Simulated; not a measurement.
# BrH₄InN₂: single points with varied inputs

How do the results and run time of BrH₄InN₂ respond when the settings are drawn wide?

Program: an electronic-structure code, Gaussian basis. Level of theory: the settings change from run to run. These are calculated values, not measurements.

1 further run of the same task is left out (for a known fault of the program).

### Step 1. The geometry

The structure was relaxed beforehand with PBE0-D4 in a triple-zeta def2 set. In takes a core potential in def2 sets; no spin-orbit term is included.

SMILES `[NH2][In]([NH2])[Br]`, 8 atoms, charge 0, spin multiplicity 1.

Atoms are counted from 1 here; the program's logs count them from 0.

Bond lengths: N1–In2 2.010 Å, N1–H5 1.010 Å, N1–H6 1.010 Å, In2–N3 2.010 Å, In2–Br4 2.474 Å, N3–H7 1.010 Å, N3–H8 1.010 Å. Angles: In2–N1–H5 114.7°, In2–N1–H6 117.0°, H5–N1–H6 109.1°, N1–In2–N3 127.7°, N1–In2–Br4 115.6°, N3–In2–Br4 115.6°, In2–N3–H7 114.7°, In2–N3–H8 117.0°, H7–N3–H8 109.1°.

### Step 2. revPBE0/ANO-RCC-VTZP

Set apart from the defaults: charge -1, multiplicity 2.

File in.yaml:

```yaml
crystal:
  periodic: [false, false, false]
  atoms:
    - {symbol: N, position_ang: [-0.806918, 1.671640, 0.052364]}
    - {symbol: In, position_ang: [-0.187457, -0.199516, -0.342154]}
    - {symbol: N, position_ang: [0.818531, -1.443164, 0.875185]}
    - {symbol: Br, position_ang: [-1.147923, -1.237115, -2.372700]}
    - {symbol: H, position_ang: [-1.123111, 2.190585, -0.754911]}
    - {symbol: H, position_ang: [-0.188237, 2.254429, 0.598480]}
    - {symbol: H, position_ang: [1.200058, -2.261222, 0.421102]}
    - {symbol: H, position_ang: [1.527158, -1.032736, 1.466835]}
basis:
  gaussian: {orbitals: ANO-RCC-VTZP}
total_charge: -1
magnetization: {spin_polarized: true, initial_magnetization: 1}
hamiltonian: {xc: {name: revPBE0}}
output: {forces: true}
```

The run is started by

```sh
$ dft run in.yaml --threads 2 --pin off --events-out ev --progress --plain --max-ram 32768MiB --backend cpu
```

The program printed, cut to the lines that bear on the results:

```text
Functional definition: revPBE0
  name "revPBE0"
  cite "Zhang & Yang, Phys. Rev. Lett. 80, 890 (1998) doi:10.1103/PhysRevLett.80.890"
  cite "Adamo & Barone, J. Chem. Phys. 110, 6158 (1999) doi:10.1063/1.478522"
  cite "Perdew, Burke & Ernzerhof, Phys. Rev. Lett. 77, 3865 (1996) doi:10.1103/PhysRevLett.77.3865"
[...]
1951 factors; their error is unknown
[...]
mean field -233989.31061149 eV, -8598.9485613211 hartree, gradient 5.0e-5 eV, S^2 0.752177; 2 other end points of the search recorded, 0 dependent functions left out
[...]
reference -233989.31066452 eV, -8598.9485632699 hartree; 52, 51 occupied and 175, 176 virtual orbitals, 1951 factors
Total energy: -233989.31066452 eV, -8598.9485632699 hartree
Relativity: scalar
Atom 0 at    -0.806918     1.671640     0.052364 Å, force    -0.862099     0.747765     0.410831 eV/Å
Atom 1 at    -0.187457    -0.199516    -0.342154 Å, force     1.107426     0.540554    -0.141654 eV/Å
Atom 2 at     0.818531    -1.443164     0.875185 Å, force    -0.015103    -0.875234     0.839644 eV/Å
Atom 3 at    -1.147923    -1.237115    -2.372700 Å, force    -0.745534    -0.673860    -1.078158 eV/Å
Atom 4 at    -1.123111     2.190585    -0.754911 Å, force     0.016765     0.139051    -0.093542 eV/Å
Atom 5 at    -0.188237     2.254429     0.598480 Å, force     0.185238     0.098008     0.050053 eV/Å
Atom 6 at     1.200058    -2.261222     0.421102 Å, force     0.137323    -0.091982    -0.032541 eV/Å
Atom 7 at     1.527158    -1.032736     1.466835 Å, force     0.175985     0.115699     0.045369 eV/Å
Dipole moment:    -0.204627    -0.231670    -0.472786 e Å
```

Wall time 40 s (2 threads, shared host); peak memory 1.5 GiB.

Largest force 1.474 eV/Å, ⟨S²⟩ 0.752.

### Step 3. PBE0-DH/ANO-RCC-VTZP

Options: the search for lower states set to light.

in.yaml: that of step 2 with these lines changed.

```diff
@@ -13,5 +13,4 @@
   gaussian: {orbitals: ANO-RCC-VTZP}
-total_charge: -1
-magnetization: {spin_polarized: true, initial_magnetization: 1}
-hamiltonian: {xc: {name: revPBE0}}
+hamiltonian: {xc: {name: PBE0-DH}}
+scf: {lower_state_search: light}
 output: {forces: true}
```

Same command.

The program printed, cut to the lines that bear on the results:

```text
Functional definition: PBE0-DH
  name "PBE0-DH"
  cite "Brémond & Adamo, J. Chem. Phys. 135, 024106 (2011) doi:10.1063/1.3604569"
  cite "Perdew, Burke & Ernzerhof, Phys. Rev. Lett. 77, 3865 (1996) doi:10.1103/PhysRevLett.77.3865"
[...]
1553 factors; integrals over basis functions are off by at most 8.4e-4 eV
[...]
mean field -233965.54468934 eV, -8598.0751797912 hartree, gradient 5.4e-6 eV, S^2 0.000000; 0 other end points of the search recorded, 0 dependent functions left out
29 core orbitals not correlated: weight in the atoms' cores, before any rotation towards them, 1.000 or more for the frozen orbitals, at most 0.000 for the correlated occupied ones
reference -233965.54472148 eV, -8598.0751809725 hartree; 22, 22 occupied and 176, 176 virtual orbitals, 1553 factors
second order -37.49275673 eV of doubles, -0.00000000 eV of singles
[...]
Total energy: -233970.23131608 eV, -8598.2474101470 hartree
Relativity: scalar
Atom 0 at    -0.806918     1.671640     0.052364 Å, force     0.126484    -0.004825    -0.085745 eV/Å
Atom 1 at    -0.187457    -0.199516    -0.342154 Å, force    -0.061089    -0.025068     0.025477 eV/Å
Atom 2 at     0.818531    -1.443164     0.875185 Å, force     0.089060     0.066980    -0.104646 eV/Å
Atom 3 at    -1.147923    -1.237115    -2.372700 Å, force     0.069659     0.070727     0.130154 eV/Å
Atom 4 at    -1.123111     2.190585    -0.754911 Å, force     0.067427    -0.072990     0.160514 eV/Å
Atom 5 at    -0.188237     2.254429     0.598480 Å, force    -0.123847    -0.087503    -0.114958 eV/Å
Atom 6 at     1.200058    -2.261222     0.421102 Å, force    -0.049662     0.151367     0.101220 eV/Å
Atom 7 at     1.527158    -1.032736     1.466835 Å, force    -0.118034    -0.098688    -0.112016 eV/Å
Dipole moment:     0.546059     0.358273     0.277562 e Å
```

Wall time 69 s (2 threads, shared host); peak memory 1.1 GiB.

Largest force 0.190 eV/Å, dipole 3.41 D.

### Step 4. revPBE0/x2c-TZVPPall

Options: charge +1, multiplicity 2, restricted open-shell orbitals, D3(BJ) dispersion, relativity set to none.

in.yaml: that of step 3 with these lines changed.

```diff
@@ -12,5 +12,5 @@
 basis:
-  gaussian: {orbitals: ANO-RCC-VTZP}
-hamiltonian: {xc: {name: PBE0-DH}}
-scf: {lower_state_search: light}
-output: {forces: true}
+  gaussian: {orbitals: x2c-TZVPPall}
+total_charge: 1
+magnetization: {spin_polarized: false, initial_magnetization: 1}
+hamiltonian: {xc: {name: revPBE0}, dispersion: d3bj, pseudopotentials: {relativity: none}}
```

Same command.

The program printed, cut to the lines that bear on the results:

```text
Functional definition: revPBE0
  name "revPBE0"
  cite "Zhang & Yang, Phys. Rev. Lett. 80, 890 (1998) doi:10.1103/PhysRevLett.80.890"
  cite "Adamo & Barone, J. Chem. Phys. 110, 6158 (1999) doi:10.1063/1.478522"
  cite "Perdew, Burke & Ernzerhof, Phys. Rev. Lett. 77, 3865 (1996) doi:10.1103/PhysRevLett.77.3865"
[...]
1642 factors; their error is unknown
[...]
mean field -226029.98139225 eV, -8306.4486075410 hartree, gradient 2.2e-5 eV, S^2 0.750000; 8 other end points of the search recorded, 0 dependent functions left out
reference -226029.98142991 eV, -8306.4486089252 hartree; 51, 50 occupied and 175, 176 virtual orbitals, 1642 factors
WARN: the results are in doubt because the basis set is contracted for relativity, which is off
Total energy: -226030.30370039 eV, -8306.4604521469 hartree
In doubt: the basis set is contracted for relativity, which is off
```

It took 90 s on 2 threads, shared host; peak memory 1.8 GiB.

### Step 5. RPBE/def2-SVP

This run has unrestricted orbitals, a grid of angular degree 23, D4 dispersion.

in.yaml: that of step 4 with these lines changed.

```diff
@@ -12,5 +12,5 @@
 basis:
-  gaussian: {orbitals: x2c-TZVPPall}
-total_charge: 1
-magnetization: {spin_polarized: false, initial_magnetization: 1}
-hamiltonian: {xc: {name: revPBE0}, dispersion: d3bj, pseudopotentials: {relativity: none}}
+  gaussian: {orbitals: def2-SVP, final_grid: {core_spheres: 8, valence_spheres: 7, degree: 23}}
+magnetization: {spin_polarized: true, initial_magnetization: 0}
+hamiltonian: {xc: {name: RPBE}, dispersion: d4}
+output: {forces: true}
```

Launched as before.

The program printed, cut to the lines that bear on the results:

```text
Functional definition: RPBE
  name "RPBE"
  cite "Hammer, Hansen & Nørskov, Phys. Rev. B 59, 7413 (1999) doi:10.1103/PhysRevB.59.7413"
  cite "Perdew, Burke & Ernzerhof, Phys. Rev. Lett. 77, 3865 (1996) doi:10.1103/PhysRevLett.77.3865"
[...]
1237 factors; their error is unknown
[...]
mean field -78253.51386600 eV, -2875.7635924389 hartree, gradient 2.8e-5 eV, S^2 0.000000; 0 other end points of the search recorded, 0 dependent functions left out
[...]
reference -78253.51391011 eV, -2875.7635940596 hartree; 37, 37 occupied and 69, 69 virtual orbitals, 1237 factors
Total energy: -78253.98867026 eV, -2875.7810411733 hartree
Atom 0 at    -0.806918     1.671640     0.052364 Å, force    -0.526398    -0.040684     0.360775 eV/Å
Atom 1 at    -0.187457    -0.199516    -0.342154 Å, force     0.185990     0.052199    -0.170130 eV/Å
Atom 2 at     0.818531    -1.443164     0.875185 Å, force    -0.418487    -0.247391     0.415448 eV/Å
Atom 3 at    -1.147923    -1.237115    -2.372700 Å, force    -0.269706    -0.275316    -0.509413 eV/Å
Atom 4 at    -1.123111     2.190585    -0.754911 Å, force    -0.199400     0.377345    -0.549409 eV/Å
Atom 5 at    -0.188237     2.254429     0.598480 Å, force     0.430881     0.420235     0.357915 eV/Å
Atom 6 at     1.200058    -2.261222     0.421102 Å, force     0.287844    -0.556349    -0.302786 eV/Å
Atom 7 at     1.527158    -1.032736     1.466835 Å, force     0.509275     0.269962     0.397601 eV/Å
Dipole moment:     0.541407     0.361917     0.300541 e Å
```

Run time: 2.5 s. Hardware: 2 threads, shared host.

Largest force 0.700 eV/Å, dipole 3.45 D, ⟨S²⟩ 0.000.

### Step 6. B97M-V/def2-mTZVPP

This run has atoms shaken by 0.08 Å.

File in.yaml:

```yaml
crystal:
  periodic: [false, false, false]
  atoms:
    - {symbol: N, position_ang: [-0.675114, 1.619575, 0.116415]}
    - {symbol: In, position_ang: [-0.176608, -0.214725, -0.272419]}
    - {symbol: N, position_ang: [0.859323, -1.382254, 0.806233]}
    - {symbol: Br, position_ang: [-1.253513, -1.153645, -2.407100]}
    - {symbol: H, position_ang: [-1.146161, 2.202511, -0.787801]}
    - {symbol: H, position_ang: [-0.186711, 2.237531, 0.542015]}
    - {symbol: H, position_ang: [1.117208, -2.212751, 0.534916]}
    - {symbol: H, position_ang: [1.491836, -1.022216, 1.557834]}
basis:
  gaussian: {orbitals: def2-mTZVPP}
hamiltonian: {xc: {name: B97M-V}}
output: {forces: true}
```

The command is unchanged.

The program printed, cut to the lines that bear on the results:

```text
Functional definition: B97M-V
  name "B97M-V"
  cite "Mardirossian & Head-Gordon, J. Chem. Phys. 142, 074111 (2015) doi:10.1063/1.4907719"
  cite "Becke, J. Chem. Phys. 107, 8554 (1997) doi:10.1063/1.475007"
  cite "Vydrov & Van Voorhis, J. Chem. Phys. 133, 244103 (2010) doi:10.1063/1.3521275"
  # Of w^i u^j: cxij and so on, Table III.
[...]
  gx(w, u) = cx00 + cx01*u + cx02*u^2 + (cx10 + cx11*u)*w
  gss(w, u) = css00 + css02*u^2 + css10*w + (css32*w^3 + css42*w^4)*u^2
  gos(w, u) = cos00 + cos01*u + cos03*u^3 + cos10*w + cos32*w^3*u^2
[...]
      + integral(e_c_pw_mod_opposite_spin*gos(b97_w_opposite, b97_u_opposite)) + vv10(b, c)
1270 factors; their error is unknown
[...]
mean field -78253.97456268 eV, -2875.7805227295 hartree, gradient 1.8e-5 eV, S^2 0.000000; 0 other end points of the search recorded, 0 dependent functions left out
[...]
reference -78253.97464771 eV, -2875.7805258542 hartree; 37, 37 occupied and 103, 103 virtual orbitals, 1270 factors
Total energy: -78253.97464771 eV, -2875.7805258542 hartree
Atom 0 at    -0.675114     1.619575     0.116415 Å, force    -6.642590    -0.869807    -6.820030 eV/Å
Atom 1 at    -0.176608    -0.214725    -0.272419 Å, force    -1.100159     0.037835    -2.425740 eV/Å
Atom 2 at     0.859323    -1.382254     0.806233 Å, force     0.832827     4.116945     4.536981 eV/Å
Atom 3 at    -1.253513    -1.153645    -2.407100 Å, force     0.248989     0.209963     0.583655 eV/Å
Atom 4 at    -1.146161     2.202511    -0.787801 Å, force     1.739685    -2.374688     3.407333 eV/Å
Atom 5 at    -0.186711     2.237531     0.542015 Å, force     4.267900     4.894386     3.693693 eV/Å
Atom 6 at     1.117208    -2.212751     0.534916 Å, force     1.717151    -5.387896    -1.701136 eV/Å
Atom 7 at     1.491836    -1.022216     1.557834 Å, force    -1.063804    -0.626739    -1.274756 eV/Å
Dipole moment:     0.512544     0.306279     0.501636 e Å
```

Run time: 11 s. Hardware: 2 threads, shared host.

Largest force 9.560 eV/Å, dipole 3.75 D.

[end of part 1 of 2]
